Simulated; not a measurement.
# HC2Cl5: properties at the relaxed cell, part 2 of 4

This session takes HC2Cl5 and sets out to relax it again with other functionals.

DFT PBE+D3(BJ), scalar-relativistic, plane waves, PAW. The steps go on from the part before. Steps at another level of theory say so in their titles or inputs.

## 3. Relaxing with PBE

Input file input.yaml:

```yaml
crystal:
  lattice:
    - [6.5706860761, 0.0, -0.0583531909]
    - [0.0, 11.5102591555, 0.0]
    - [-3.0555006068, 0.0, 8.9918889999]
  atoms:
    - { symbol: H, position: [0.3451318719, 0.2071474923, 0.1324011101] }
    - { symbol: H, position: [0.6548681281, 0.7071474923, 0.3675988899] }
    - { symbol: H, position: [0.6548681281, 0.7928525077, 0.8675988899] }
    - { symbol: H, position: [0.3451318719, 0.2928525077, 0.6324011101] }
    - { symbol: C, position: [0.1657320768, 0.1641394163, 0.2796956304] }
    - { symbol: C, position: [0.8342679232, 0.6641394163, 0.2203043696] }
    - { symbol: C, position: [0.8342679232, 0.8358605837, 0.7203043696] }
    - { symbol: C, position: [0.1657320768, 0.3358605837, 0.7796956304] }
    - { symbol: C, position: [0.3710384427, 0.1555305577, 0.2337605117] }
    - { symbol: C, position: [0.6289615573, 0.6555305577, 0.2662394883] }
    - { symbol: C, position: [0.6289615573, 0.8444694423, 0.7662394883] }
    - { symbol: C, position: [0.3710384427, 0.3444694423, 0.7337605117] }
    - { symbol: Cl, position: [0.1152200019, 0.3141628933, 0.3036344292] }
    - { symbol: Cl, position: [0.8847799981, 0.8141628933, 0.1963655708] }
    - { symbol: Cl, position: [0.8847799981, 0.6858371067, 0.6963655708] }
    - { symbol: Cl, position: [0.1152200019, 0.1858371067, 0.8036344292] }
    - { symbol: Cl, position: [0.1962871766, 0.0862865656, 0.446787589] }
    - { symbol: Cl, position: [0.8037128234, 0.5862865656, 0.053212411] }
    - { symbol: Cl, position: [0.8037128234, 0.9137134344, 0.553212411] }
    - { symbol: Cl, position: [0.1962871766, 0.4137134344, 0.946787589] }
    - { symbol: Cl, position: [0.9430306849, 0.1070863737, 0.1318949649] }
    - { symbol: Cl, position: [0.0569693151, 0.6070863737, 0.3681050351] }
    - { symbol: Cl, position: [0.0569693151, 0.8929136263, 0.8681050351] }
    - { symbol: Cl, position: [0.9430306849, 0.3929136263, 0.6318949649] }
    - { symbol: Cl, position: [0.5988638882, 0.2135003858, 0.3749918473] }
    - { symbol: Cl, position: [0.4011361118, 0.7135003858, 0.1250081527] }
    - { symbol: Cl, position: [0.4011361118, 0.7864996142, 0.6250081527] }
    - { symbol: Cl, position: [0.5988638882, 0.2864996142, 0.8749918473] }
    - { symbol: Cl, position: [0.4218116821, 0.0098723511, 0.1930006012] }
    - { symbol: Cl, position: [0.5781883179, 0.5098723511, 0.3069993988] }
    - { symbol: Cl, position: [0.5781883179, 0.9901276489, 0.8069993988] }
    - { symbol: Cl, position: [0.4218116821, 0.4901276489, 0.6930006012] }
basis:
  ecutwfc: 420
kpoints:
  mp_grid: { grid: [4, 2, 4] }
hamiltonian:
  xc: pbe
scf:
  occupations: { method: gaussian, width: 0.02 }
output:
  forces: true
  stress: true
  eigenvalues: true
relax:
  adjacent_minimum: "off"
  f_tol: 0.005
  max_steps: 50
  cell: { stress_tol: 0.05 }
```

Command:

```bash
$ dft run input.yaml --threads 8 --pin off --max-ram 22528MiB --backend cpu --events-out ev --progress --plain --runs-dir out
```

Log:

```text
Warning: RAYON_NUM_THREADS=8 ignored (pool sized by the plan → 8); use --threads N
Engine: dft, x86_64-unknown-linux-gnu
Pseudopotentials: kind: paw
Pseudopotential: H, paw, valence charge 1, recommended cutoff 420 eV (normal), H.paw
Pseudopotential: C, paw, valence charge 4, recommended cutoff 420 eV (normal), C.paw
Pseudopotential: Cl, paw, valence charge 7, recommended cutoff 420 eV (normal), Cl.paw
Functional definition: PBE
  parameter kappa = 0.804
  parameter beta = 0.06672455060314922
  exchange = pbe_x(kappa = kappa, mu = beta*pi^2/3)
  correlation = pbe_c(beta = beta)
Crystal: 32 atoms, lattice volume = 678.007 Å³
Basis set: ecut = 420 eV, 13205 PW (Γ), exchange–correlation on 90×160×128 points (8 copies of the dense FFT grid, shifted against one another)
Bands: 120, of which v1, the nominal top of the filled ones, is band 88 counted from 1 (87 counted from 0)
Symmetry: 4 space group operations
Space group: P21/c (ITA 14), of the structure as read, at distance tolerance 8.8e-5 Å
k-points: 20 of 32
Non-local potential: H, projectors of the file, l = 0: 2, l = 1: 1
Non-local potential: C, projectors of the file, l = 0: 2, l = 1: 2, l = 2: 1
Non-local potential: Cl, projectors of the file, l = 0: 2, l = 1: 2, l = 2: 2
PAW form: soft (Blöchl's): semilocal exchange-correlation on the pseudo side does not see the compensation charge
PAW one-centre angular grid: H, 110 points (default); XC on 64 Gauss nodes
PAW one-centre angular grid: C, 110 points (default); XC on 64 Gauss nodes
PAW one-centre angular grid: Cl, 110 points (default); XC on 64 Gauss nodes
Initial density: superposition of atomic densities (neutral atoms: chi_scale 0, normalization atom), corrected by the library's trained network
Initial wavefunctions: pseudopotential atomic-orbital guess
Functional: x = pbe(κ = 0.804, μ = 0.2195149727645171), c = pbe(β = 0.06672455060314922)
SCF iter   1: F=—  HF=-23666.009206 eV  |F-HF|=—  |Δ(HF+E_count)|=         —  Δρ=2.32e-3  dr2=4.09e-2  ethr=1.77e-3  ⟨swp⟩=6.0  Hψ=9926  notcnv=0  defer=112
preconditioner: auto → Resta (q_TF=auto, 2.179 Å⁻¹)  ε∞=3.2  [insulator: Δε(μ)=4.658 eV  Ē_g=12.705 eV  σ=0.020 eV  W_gap=1.00  n_scr=126 (ndim 8)  ℏωp=18.9 eV  f_vac=0.098  D(μ)=0.00/eV (n_scr^D=0)  ε∞_Penn≈3.2]
SCF iter   2: F=—  HF=-23666.005428 eV  |F-HF|=—  |Δ(HF+E_count)|=   3.78e-3  Δρ=1.06e-3  dr2=5.03e-3  ethr=2.32e-5  ⟨swp⟩=2.0  Hψ=4623  notcnv=0  defer=537
SCF iter   3: F=—  HF=-23666.006146 eV  |F-HF|=—  |Δ(HF+E_count)|=   7.18e-4  Δρ=5.04e-4  dr2=1.27e-3  ethr=2.86e-6  ⟨swp⟩=3.0  Hψ=3836  notcnv=0  defer=537
SCF iter   4: F=—  HF=-23666.006539 eV  |F-HF|=—  |Δ(HF+E_count)|=   3.93e-4  Δρ=8.30e-5  dr2=6.98e-5  ethr=7.21e-7  ⟨swp⟩=2.6  Hψ=3920  notcnv=0  defer=537
SCF iter   5: F=—  HF=-23666.006712 eV  |F-HF|=—  |Δ(HF+E_count)|=   1.73e-4  Δρ=3.78e-5  dr2=1.17e-5  ethr=3.97e-8  ⟨swp⟩=2.0  Hψ=3381  notcnv=0  defer=537
SCF iter   6: F=—  HF=-23666.006716 eV  |F-HF|=—  |Δ(HF+E_count)|=   4.31e-6  Δρ=1.40e-5  dr2=1.59e-6  ethr=6.66e-9  ⟨swp⟩=2.0  Hψ=3528  notcnv=0  defer=537
SCF iter   7: F=-23666.006716 eV  HF=-23666.006716 eV  |F-HF|=6.98e-8  |Δ(HF+E_count)|=   3.22e-7  Δρ=3.46e-6  dr2=8.06e-8  ethr=5.68e-11  ⟨swp⟩=13.1  Hψ=14153  notcnv=0
SCF 1 converged in 7 iterations: F = -23666.006716 eV  dr2 = 8.06e-8
relax step   1: F+E_penalty+E_count = -23666.00671626 eV  Δ(F+E_penalty+E_count) = +0.000e0 eV  max|allowed force component| = 1.995e-2 eV/Å  Δτ_max = 0.0000 Å  P = +1.018 GPa  Ω = 678.007 Å³  (7 SCF iters, dr2 threshold 1.00e-7 eV, accepted)
[... from here on, the SCF cycles and remarks between the steps are left out ...]
relax step   2: F+E_penalty+E_count = -23666.27091086 eV  Δ(F+E_penalty+E_count) = -2.642e-1 eV  max|allowed force component| = 1.277e-1 eV/Å  Δτ_max = 0.1024 Å  P = +0.535 GPa  Ω = 776.701 Å³  energy of the carried Pulay correction = -4.491e-2 eV  (7 SCF iters, dr2 threshold 2.86e-6 eV, accepted)
relax step   3: F+E_penalty+E_count = -23666.28486356 eV  Δ(F+E_penalty+E_count) = -1.395e-2 eV  max|allowed force component| = 3.774e-2 eV/Å  Δτ_max = 0.0384 Å  P = +0.115 GPa  Ω = 788.584 Å³  energy of the carried Pulay correction = -4.991e-2 eV  (6 SCF iters, dr2 threshold 1.02e-6 eV, accepted)
relax step   4: F+E_penalty+E_count = -23666.28533605 eV  Δ(F+E_penalty+E_count) = -4.725e-4 eV  max|allowed force component| = 2.223e-2 eV/Å  Δτ_max = 0.0208 Å  P = -0.030 GPa  Ω = 795.920 Å³  energy of the carried Pulay correction = -5.296e-2 eV  (7 SCF iters, dr2 threshold 8.90e-8 eV, accepted)
relax step   5: F+E_penalty+E_count = -23666.28510687 eV  Δ(F+E_penalty+E_count) = +2.292e-4 eV  max|allowed force component| = 7.455e-3 eV/Å  Δτ_max = 0.0148 Å  P = -0.033 GPa  Ω = 798.432 Å³  energy of the carried Pulay correction = -5.399e-2 eV  (7 SCF iters, dr2 threshold 3.09e-8 eV, accepted)
relax step   6: F+E_penalty+E_count = -23666.28534487 eV  Δ(F+E_penalty+E_count) = -2.380e-4 eV  max|allowed force component| = 4.203e-3 eV/Å  Δτ_max = 0.0204 Å  P = -0.017 GPa  Ω = 799.367 Å³  energy of the carried Pulay correction = -5.438e-2 eV  (8 SCF iters, dr2 threshold 6.31e-9 eV, accepted)
relax step   7: F+E_penalty+E_count = -23666.28602341 eV  Δ(F+E_penalty+E_count) = -6.785e-4 eV  max|allowed force component| = 4.728e-3 eV/Å  Δτ_max = 0.0190 Å  P = -0.002 GPa  Ω = 798.508 Å³  energy of the carried Pulay correction = -5.403e-2 eV  (9 SCF iters, accepted)
relax step   8: F+E_penalty+E_count = -23666.28642315 eV  Δ(F+E_penalty+E_count) = -3.997e-4 eV  max|allowed force component| = 2.720e-3 eV/Å  Δτ_max = 0.0103 Å  P = +0.003 GPa  Ω = 797.761 Å³  energy of the carried Pulay correction = -5.372e-2 eV  (9 SCF iters, accepted)
relax step   9: F+E_penalty+E_count = -23666.39663842 eV  Δ(F+E_penalty+E_count) = -1.102e-1 eV  max|allowed force component| = 1.718e-2 eV/Å  Δτ_max = 0.0000 Å  P = +0.163 GPa  Ω = 797.761 Å³  stress off target by 1.96e-1 GPa  SCF on the basis re-selected at this cell (its energy is not comparable with the rows above)  (7 SCF iters)
relax step  10: F+E_penalty+E_count = -23666.40438699 eV  Δ(F+E_penalty+E_count) = -7.749e-3 eV  max|allowed force component| = 2.078e-2 eV/Å  Δτ_max = 0.0417 Å  P = +0.038 GPa  Ω = 824.331 Å³  energy of the carried Pulay correction = -1.225e-2 eV  (8 SCF iters, dr2 threshold 9.57e-8 eV, accepted)
relax step  11: F+E_penalty+E_count = -23666.33789664 eV  Δ(F+E_penalty+E_count) = +6.649e-2 eV  max|allowed force component| = 5.374e-1 eV/Å  Δτ_max = 0.0298 Å  P = +0.439 GPa  Ω = 833.469 Å³  energy of the carried Pulay correction = -1.671e-2 eV  (8 SCF iters, dr2 threshold 2.70e-8 eV, rejected (line search))
relax step  12: F+E_penalty+E_count = -23666.40386316 eV  Δ(F+E_penalty+E_count) = +5.238e-4 eV  max|allowed force component| = 1.362e-2 eV/Å  Δτ_max = 0.0082 Å  P = +0.040 GPa  Ω = 832.970 Å³  energy of the carried Pulay correction = -1.662e-2 eV  (9 SCF iters, accepted)
relax step  13: F+E_penalty+E_count = -23666.39872058 eV  Δ(F+E_penalty+E_count) = +5.143e-3 eV  max|allowed force component| = 4.594e-3 eV/Å  Δτ_max = 0.0226 Å  P = +0.001 GPa  Ω = 849.441 Å³  energy of the carried Pulay correction = -2.562e-2 eV  (8 SCF iters, dr2 threshold 1.16e-8 eV, accepted)
relax step  14: F+E_penalty+E_count = -23666.39531937 eV  Δ(F+E_penalty+E_count) = +3.401e-3 eV  max|allowed force component| = 6.694e-3 eV/Å  Δτ_max = 0.0228 Å  P = -0.014 GPa  Ω = 856.312 Å³  energy of the carried Pulay correction = -2.969e-2 eV  (9 SCF iters, accepted)
relax step  15: F+E_penalty+E_count = -23666.39432561 eV  Δ(F+E_penalty+E_count) = +9.938e-4 eV  max|allowed force component| = 5.266e-3 eV/Å  Δτ_max = 0.0118 Å  P = -0.011 GPa  Ω = 858.142 Å³  energy of the carried Pulay correction = -3.081e-2 eV  (8 SCF iters, dr2 threshold 2.80e-9 eV, accepted)
relax step  16: F+E_penalty+E_count = -23666.39412806 eV  Δ(F+E_penalty+E_count) = +1.976e-4 eV  max|allowed force component| = 1.852e-3 eV/Å  Δτ_max = 0.0112 Å  P = -0.004 GPa  Ω = 858.556 Å³  energy of the carried Pulay correction = -3.108e-2 eV  (8 SCF iters, dr2 threshold 1.73e-9 eV, accepted)
relax step  17: F+E_penalty+E_count = -23666.42873395 eV  Δ(F+E_penalty+E_count) = -3.461e-2 eV  max|allowed force component| = 7.200e-3 eV/Å  Δτ_max = 0.0000 Å  P = +0.011 GPa  Ω = 858.556 Å³  stress off target by 3.34e-2 GPa  SCF on the basis re-selected at this cell (its energy is not comparable with the rows above)  (6 SCF iters)
relax step  18: F+E_penalty+E_count = -23666.42867813 eV  Δ(F+E_penalty+E_count) = +5.581e-5 eV  max|allowed force component| = 9.797e-3 eV/Å  Δτ_max = 0.0028 Å  P = +0.023 GPa  Ω = 858.556 Å³  (7 SCF iters, dr2 threshold 3.24e-9 eV, rejected (line search))
relax step  19: F+E_penalty+E_count = -23666.42870917 eV  Δ(F+E_penalty+E_count) = +2.478e-5 eV  max|allowed force component| = 7.803e-3 eV/Å  Δτ_max = 0.0013 Å  P = +0.027 GPa  Ω = 858.556 Å³  (7 SCF iters, rejected (line search))
relax step  20: F+E_penalty+E_count = -23666.42873097 eV  Δ(F+E_penalty+E_count) = +2.974e-6 eV  max|allowed force component| = 4.393e-3 eV/Å  Δτ_max = 0.0005 Å  P = +0.022 GPa  Ω = 858.556 Å³  (6 SCF iters, accepted)
relax step  21: F+E_penalty+E_count = -23666.42873097 eV  Δ(F+E_penalty+E_count) = -1.201e-10 eV  max|allowed force component| = 4.396e-3 eV/Å  Δτ_max = 0.0000 Å  P = +0.022 GPa  Ω = 858.556 Å³  stress off target by 2.75e-2 GPa  SCF on the basis re-selected at this cell (its energy is not comparable with the rows above)  (5 SCF iters)
basis re-selected at this cell: Δ(F+E_penalty+E_count) = -1.201e-10 eV, ΔP = -0.000 GPa vs the last step (what re-selecting the basis moved, of the pressure what is left beyond the Pulay correction that the steps carried, after the strain that the cell walked since its last selection, with what the two solves' SCF thresholds leave and, on support functions, any second-order correction that the steps lacked; it is no measure of the basis error at this ecutwfc). This SCF's stress stands 2.75e-2 GPa from its target on what of the cell is left free (relax.cell.stress_tol is 5.00e-2 GPa) and its largest allowed force component is 4.40e-3 eV/Å (relax.f_tol is 5.00e-3 eV/Å): within both
SCF converged after 5 iterations
Free energy (F): -23666.428731 eV
Harris-Foulkes:  -23666.428731 eV  (|F-HF|=1.46e-11)
Internal energy: -23666.428731 eV  (E = F + TS)
E sigma→0 (E₀):  -23666.428731 eV
Fermi energy:    1.205338 eV
--- Per-component energies (eV) ---
  E_band       = -1227.582290
  E_kinetic    = 3963.216333
  E_local      = -10450.787221  (includes V_loc(G=0)·N_el)
  E_nonlocal   = 790.506484
  E_hartree    = 3696.977943
  E_xc         = -2545.022030
  E_vxc        = -2939.048623  (∫ρ·V_xc dr)
  E_paw        = -13975.094508  (= ΣΔE_a)
  E_vpaw       = 14.578509  (= ΣTr[D̂ρ^β])
  E_aug_tail   = -0.003516  (compensation charges beyond the density's cutoff)
  E_ewald      = -5146.222216
  E_smearing   = -0.000000  (= −TS)
  E_closure    = -0.000000  (closes the sum)
  Σ components = -23666.428731   (vs F -23666.428731, Δ=0.00e0)
--- Forces (eV/Å), atoms counted from 1 ---
  atom   1  H     -0.00113447     0.00211167    -0.00363924
  atom   2  H      0.00113447     0.00211167     0.00363924
  atom   3  H      0.00113447    -0.00211167     0.00363924
  atom   4  H     -0.00113447    -0.00211167    -0.00363924
  atom   5  C      0.00439636     0.00057562    -0.00093615
  atom   6  C     -0.00439636     0.00057562     0.00093615
  atom   7  C     -0.00439636    -0.00057562     0.00093615
  atom   8  C      0.00439636    -0.00057562    -0.00093615
  atom   9  C     -0.00321832    -0.00002971     0.00255161
  atom  10  C      0.00321832    -0.00002971    -0.00255161
  atom  11  C      0.00321832     0.00002971    -0.00255161
  atom  12  C     -0.00321832     0.00002971     0.00255161
  atom  13  Cl    -0.00020158     0.00409952     0.00026225
  atom  14  Cl     0.00020158     0.00409952    -0.00026225
  atom  15  Cl     0.00020158    -0.00409952    -0.00026225
  atom  16  Cl    -0.00020158    -0.00409952     0.00026225
  atom  17  Cl     0.00081241    -0.00227270     0.00348404
  atom  18  Cl    -0.00081241    -0.00227270    -0.00348404
  atom  19  Cl    -0.00081241     0.00227270    -0.00348404
  atom  20  Cl     0.00081241     0.00227270     0.00348404
  atom  21  Cl    -0.00180509    -0.00224288    -0.00426783
  atom  22  Cl     0.00180509    -0.00224288     0.00426783
  atom  23  Cl     0.00180509     0.00224288     0.00426783
  atom  24  Cl    -0.00180509     0.00224288    -0.00426783
  atom  25  Cl     0.00127478     0.00211354     0.00297757
  atom  26  Cl    -0.00127478     0.00211354    -0.00297757
  atom  27  Cl    -0.00127478    -0.00211354    -0.00297757
  atom  28  Cl     0.00127478    -0.00211354     0.00297757
  atom  29  Cl     0.00044206    -0.00417736    -0.00102392
  atom  30  Cl    -0.00044206    -0.00417736     0.00102392
  atom  31  Cl    -0.00044206     0.00417736     0.00102392
  atom  32  Cl     0.00044206     0.00417736    -0.00102392
  max |Σ_I F_I| component: 8.67e-19 eV/Å
--- Stress (GPa, compression-positive) ---
        0.021234      -0.000000      -0.006559
       -0.000000       0.025278       0.000000
       -0.006559       0.000000       0.020576
  P = ⅓ Tr σ = 0.0224 GPa (0.224 kbar)
--- Band table (eV; the first three rows and the last of 20) ---
  k-point 0: bands = ["-18.4047", "-18.3882", "-18.3793", "-18.3792", "-16.7031", "-16.6838", "-16.6789", "-16.6769", "-15.4753", "-15.4296", "-15.4141", "-15.4124", "-15.3167", "-15.3115", "-15.3055", "-15.2929", "-14.9139", "-14.8886", "-14.8664", "-14.8653", "-11.8807", "-11.8448", "-11.8326", "-11.7918", "-9.1252", "-9.1144", "-9.1065", "-9.0342", "-7.0391", "-6.9921", "-6.9717", "-6.9378", "-6.6830", "-6.5956", "-6.5794", "-6.5789", "-6.5166", "-6.4932", "-6.4873", "-6.4456", "-5.4958", "-5.3898", "-5.3516", "-5.2937", "-5.1403", "-5.0831", "-5.0707", "-5.0409", "-3.0588", "-3.0524", "-3.0345", "-2.8999", "-2.8826", "-2.8602", "-2.8228", "-2.7359", "-2.4908", "-2.4825", "-2.4263", "-2.3606", "-2.3512", "-2.3392", "-2.3333", "-2.3224", "-2.3189", "-2.2413", "-2.2072", "-2.2024", "-2.1001", "-2.0753", "-2.0111", "-1.9752", "-1.9190", "-1.8793", "-1.8485", "-1.8188", "-1.7326", "-1.7105", "-1.6720", "-1.6253", "-1.6214", "-1.5444", "-1.4952", "-1.4660", "-1.3394", "-1.3250", "-1.2325", "-1.1970", "3.6107", "3.6243", "3.6883", "3.7784", "3.9581", "3.9597", "3.9659", "4.1460", "4.2143", "4.2435", "4.3020", "4.3901", "4.8924", "4.9079", "4.9721", "5.0637", "5.4734", "5.6090", "5.6980", "5.8255", "6.0278", "6.8142", "6.8617", "6.9253", "6.9264", "7.0349", "7.0408", "7.3516", "7.3671", "7.5818", "7.7056", "7.8140"]
[... 3 lines left out ...]
--- Relaxed structure (18 steps of the walk, 15 accepted, 3 SCFs on fresh bases) ---
  F+E_penalty+E_count = -23666.42873097 eV   max|allowed force component| = 4.396e-3 eV/Å   (the final SCF, on the basis selected at the relaxed cell)
  cell:  # Å, volume = 858.5557 Å³
    - [7.240790837533007, 2.9950255491163543e-17, -0.19323715036965525]
    - [5.081578726616512e-17, 12.336315336480885, -1.8577590143195386e-16]
    - [-3.545355413739215, -1.586188398275008e-16, 9.706244747841074]
  atoms:
    - { symbol: H, position: [0.3114060262284372, 0.20575604686432414, 0.13555478162067516] }
    - { symbol: H, position: [0.688593973771563, 0.7057560468643241, 0.3644452183793248] }
    - { symbol: H, position: [0.6885939737715627, 0.7942439531356758, 0.8644452183793245] }
    - { symbol: H, position: [0.31140602622843716, 0.29424395313567586, 0.6355547816206749] }
    - { symbol: C, position: [0.16645057268884528, 0.16127185121298296, 0.2772088108000445] }
    - { symbol: C, position: [0.8335494273111546, 0.6612718512129828, 0.22279118919995528] }
    - { symbol: C, position: [0.8335494273111546, 0.8387281487870168, 0.7227911891999553] }
    - { symbol: C, position: [0.16645057268884522, 0.3387281487870171, 0.7772088108000442] }
    - { symbol: C, position: [0.3494007153833828, 0.15949295256419696, 0.23237483465845235] }
    - { symbol: C, position: [0.6505992846166173, 0.659492952564197, 0.2676251653415475] }
    - { symbol: C, position: [0.6505992846166171, 0.8405070474358031, 0.7676251653415473] }
    - { symbol: C, position: [0.3494007153833828, 0.340507047435803, 0.7323748346584523] }
    - { symbol: Cl, position: [0.10781344739101642, 0.2995752690407302, 0.2975140919675571] }
    - { symbol: Cl, position: [0.8921865526089833, 0.7995752690407301, 0.2024859080324427] }
    - { symbol: Cl, position: [0.8921865526089836, 0.7004247309592698, 0.7024859080324426] }
    - { symbol: Cl, position: [0.10781344739101639, 0.20042473095926985, 0.7975140919675568] }
    - { symbol: Cl, position: [0.21261176702064544, 0.08908409340646943, 0.4347629074545958] }
    - { symbol: Cl, position: [0.7873882329793549, 0.5890840934064694, 0.06523709254540414] }
    - { symbol: Cl, position: [0.7873882329793546, 0.9109159065935302, 0.565237092545404] }
    - { symbol: Cl, position: [0.2126117670206453, 0.4109159065935306, 0.9347629074545956] }
    - { symbol: Cl, position: [0.9601178445749221, 0.10248059216949926, 0.14068627570223308] }
    - { symbol: Cl, position: [0.039882155425077975, 0.6024805921694992, 0.3593137242977667] }
    - { symbol: Cl, position: [0.039882155425078, 0.8975194078305007, 0.8593137242977664] }
    - { symbol: Cl, position: [0.9601178445749222, 0.39751940783050077, 0.640686275702233] }
    - { symbol: Cl, position: [0.5595170234795865, 0.22236738652232482, 0.3589446627139443] }
    - { symbol: Cl, position: [0.44048297652041357, 0.7223673865223248, 0.14105533728605568] }
    - { symbol: Cl, position: [0.4404829765204134, 0.7776326134776753, 0.6410553372860555] }
    - { symbol: Cl, position: [0.5595170234795865, 0.27763261347767515, 0.858944662713944] }
    - { symbol: Cl, position: [0.4093867235159118, 0.025250166973342533, 0.19852789465344817] }
    - { symbol: Cl, position: [0.5906132764840881, 0.5252501669733424, 0.30147210534655167] }
    - { symbol: Cl, position: [0.5906132764840881, 0.9747498330266574, 0.8014721053465516] }
    - { symbol: Cl, position: [0.40938672351591177, 0.4747498330266575, 0.698527894653448] }
```

It took 5.5 min on 8 threads of Intel Xeon 6975P-C (Granite Rapids), shared host; peak memory 5.2 GiB.

Relaxation path:

| step | E - E(step 1) (eV/cell) | largest force component (eV/Å) | pressure (GPa) | volume (Å³) |
| --- | --- | --- | --- | --- |
| 1 | 0.0000 | 0.0199 | 1.02 | 678.01 |
| 2 | -0.2642 | 0.1277 | 0.53 | 776.70 |
| 3 | -0.2781 | 0.0377 | 0.11 | 788.58 |
| 4 | -0.2786 | 0.0222 | -0.03 | 795.92 |
| 5 | -0.2784 | 0.0075 | -0.03 | 798.43 |
| 6 | -0.2786 | 0.0042 | -0.02 | 799.37 |
| 7 | -0.2793 | 0.0047 | 0.00 | 798.51 |
| 8 | -0.2797 | 0.0027 | 0.00 | 797.76 |
| 9 | -0.3899 | 0.0172 | 0.16 | 797.76 |
| 10 | -0.3977 | 0.0208 | 0.04 | 824.33 |
| 11 | -0.3312 | 0.5374 | 0.44 | 833.47 |
| 12 | -0.3971 | 0.0136 | 0.04 | 832.97 |
| 13 | -0.3920 | 0.0046 | 0.00 | 849.44 |
| 14 | -0.3886 | 0.0067 | -0.01 | 856.31 |
| 15 | -0.3876 | 0.0053 | -0.01 | 858.14 |
| 16 | -0.3874 | 0.0019 | 0.00 | 858.56 |
| 17 | -0.4220 | 0.0072 | 0.01 | 858.56 |
| 18 | -0.4220 | 0.0098 | 0.02 | 858.56 |
| 19 | -0.4220 | 0.0078 | 0.03 | 858.56 |
| 20 | -0.4220 | 0.0044 | 0.02 | 858.56 |
| 21 | -0.4220 | 0.0044 | 0.02 | 858.56 |

Step 1 is the start. Steps 9, 17, 21 each repeat the geometry before them on a plane-wave basis chosen anew, so the energy can jump there without any move. Steps 11, 18, 19 were tried and not accepted.

|  | before | after | change |
| --- | --- | --- | --- |
| a (Å) | 6.571 | 7.243 | +10.2 % |
| b (Å) | 11.510 | 12.336 | +7.2 % |
| c (Å) | 9.497 | 10.333 | +8.8 % |
| β (°) | 109.28 | 111.59 | +2.1 % |
| volume (Å³/atom) | 21.19 | 26.83 | +26.6 % |
| shortest distance (Å) | 1.096 | 1.095 | 0.0 % |
| space group (0.01 Å) | P2_1/c | P2_1/c | same |

The end holds layers, chains or molecules that no bond joins, and this functional has no dispersion term, so the space between them comes out too large.

The run keeps the 4 symmetry operations of the start, so it could not have lowered the symmetry.

(Part 2 of 4 ends here.)
